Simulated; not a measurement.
# Molecular dynamics of Li$_{4}$TiV$_{3}$O$_{8}$

Input file:

```yaml
crystal:
  lattice:
    - [5.154327, -3.004096, 0.0]
    - [5.154327, 3.004096, 0.0]
    - [-3.457196, 0.0, 4.909835]
  atoms:
    - { symbol: Li, position: [0.5, 0.0, 0.0] }
    - { symbol: Li, position: [0.0, 0.5, 0.0] }
    - { symbol: Li, position: [0.0, 0.0, 0.0] }
    - { symbol: Li, position: [0.5, 0.5, 0.0] }
    - { symbol: Ti, position: [0.0, 0.0, 0.5] }
    - { symbol: V, position: [0.0, 0.5, 0.5], spin: 1.5 }
    - { symbol: V, position: [0.5, 0.0, 0.5], spin: 1.5 }
    - { symbol: V, position: [0.5, 0.5, 0.5], spin: 1.5 }
    - { symbol: O, position: [0.750455, 0.235097, 0.729799] }
    - { symbol: O, position: [0.235097, 0.750455, 0.729799] }
    - { symbol: O, position: [0.236784, 0.236784, 0.732519] }
    - { symbol: O, position: [0.250265, 0.250265, 0.271177] }
    - { symbol: O, position: [0.749735, 0.749735, 0.728823] }
    - { symbol: O, position: [0.763216, 0.763216, 0.267481] }
    - { symbol: O, position: [0.764903, 0.249545, 0.270201] }
    - { symbol: O, position: [0.249545, 0.764903, 0.270201] }
magnetization:
  spin_polarized: true
basis:
  ecutwfc: 420.0
kpoints:
  mp_grid: { grid: [2, 2, 2] }
hamiltonian:
  xc: pbe
  dispersion: d3bj
scf:
  occupations: { method: fermi_dirac, width: 0.05 }
  lower_state_search: "off"
md:
  timestep: 1
  n_steps: 50
  ensemble: nve
  temperature: 1800.0
  initial_velocities: maxwell_boltzmann
  seed: 81055
```

Command:

```bash
$ dft run input.yaml --threads 1 --pin off --max-ram 3072MiB --backend cpu --events-out ev --progress --plain --runs-dir out
```

It starts from an unrelaxed structure (largest force component 0.55 eV/Å).

Output, in part (step lines):

```
md step     0: t =     0.00 fs  T =  1800.0 K  F+E_penalty+E_count = -16616.71241854 eV  E_kin = 3.490020 eV  conserved = -16613.22239857 eV  (25 SCF iters)
[... lines left out ...]
```

The steps, from the saved trajectory:

| time (fs) | T (K) | potential energy less start (eV) | conserved less start (meV/atom) |
| --- | --- | --- | --- |
| 0.0 | 1800 | 0.000 | 0.00 |
| 1.0 | 1801 | -0.002 | 0.00 |
| 2.0 | 1787 | 0.025 | 0.00 |
| 3.0 | 1759 | 0.079 | 0.01 |
| 4.0 | 1718 | 0.160 | 0.01 |
| 5.0 | 1663 | 0.265 | 0.02 |
| 6.0 | 1597 | 0.394 | 0.03 |
| 7.0 | 1520 | 0.543 | 0.04 |
| 8.0 | 1434 | 0.711 | 0.05 |
| 9.0 | 1339 | 0.894 | 0.06 |
| 10.0 | 1239 | 1.089 | 0.07 |
| 11.0 | 1135 | 1.291 | 0.09 |
| 12.0 | 1029 | 1.496 | 0.11 |
| 13.0 | 925 | 1.699 | 0.13 |
| 14.0 | 824 | 1.895 | 0.15 |
| 15.0 | 729 | 2.078 | 0.17 |
| 16.0 | 644 | 2.244 | 0.19 |
| 17.0 | 570 | 2.388 | 0.20 |
| 18.0 | 510 | 2.505 | 0.21 |
| 19.0 | 464 | 2.595 | 0.22 |
| 20.0 | 433 | 2.654 | 0.22 |
| 21.0 | 418 | 2.684 | 0.21 |
| 22.0 | 417 | 2.684 | 0.20 |
| 23.0 | 430 | 2.658 | 0.19 |
| 24.0 | 456 | 2.609 | 0.17 |
| 25.0 | 491 | 2.541 | 0.16 |
| 26.0 | 534 | 2.457 | 0.14 |
| 27.0 | 582 | 2.364 | 0.12 |
| 28.0 | 633 | 2.264 | 0.11 |
| 29.0 | 685 | 2.163 | 0.09 |
| 30.0 | 736 | 2.064 | 0.08 |
| 31.0 | 785 | 1.970 | 0.07 |
| 32.0 | 829 | 1.883 | 0.07 |
| 33.0 | 869 | 1.806 | 0.06 |
| 34.0 | 903 | 1.739 | 0.06 |
| 35.0 | 932 | 1.684 | 0.06 |
| 36.0 | 954 | 1.641 | 0.06 |
| 37.0 | 971 | 1.608 | 0.07 |
| 38.0 | 982 | 1.587 | 0.07 |
| 39.0 | 988 | 1.576 | 0.07 |
| 40.0 | 988 | 1.575 | 0.08 |
| 41.0 | 984 | 1.583 | 0.08 |
| 42.0 | 976 | 1.598 | 0.08 |
| 43.0 | 964 | 1.621 | 0.09 |
| 44.0 | 949 | 1.651 | 0.09 |
| 45.0 | 932 | 1.685 | 0.09 |
| 46.0 | 913 | 1.722 | 0.10 |
| 47.0 | 892 | 1.761 | 0.11 |
| 48.0 | 872 | 1.801 | 0.11 |
| 49.0 | 852 | 1.839 | 0.11 |
| 50.0 | 834 | 1.876 | 0.12 |

The run went to its last step. The conserved energy stayed within 0.22 meV per atom of its start (net change 0.12 meV per atom), so the integration is sound. A run of 0.05 ps of so small a system gives no equilibrium averages. No Hubbard correction was used and the magnetic state wasn't searched. Limits of this set-up: coarse k mesh.

Mean squared displacements from the first frame to the last, about the centre of mass: Li 0.13 Å², Ti 0.02 Å², V 0.06 Å², O 0.04 Å².

Last frame:

```xyz
16
Lattice="5.1543 -3.0041 0.0000 5.1543 3.0041 0.0000 -3.4572 0.0000 4.9098" Properties=species:S:1:pos:R:3
Li 2.892 -1.444 0.007
Li 2.800 1.589 0.083
Li 0.332 -0.380 -0.061
Li 5.064 -0.182 -0.201
Ti -1.598 -0.036 2.405
V 0.511 1.363 2.430
V 0.875 -1.515 2.490
V 3.538 0.133 2.421
O 2.576 -1.493 3.500
O 2.726 1.600 3.532
O -0.113 -0.054 3.695
O 1.728 -0.032 1.515
O 5.157 0.119 3.695
O 6.714 0.065 1.564
O 4.126 -1.391 1.166
O 4.395 1.539 1.274
```

Run time: 11 min on 1 thread of Arm Neoverse V1, on a shared host, peak memory 0.57 GiB.
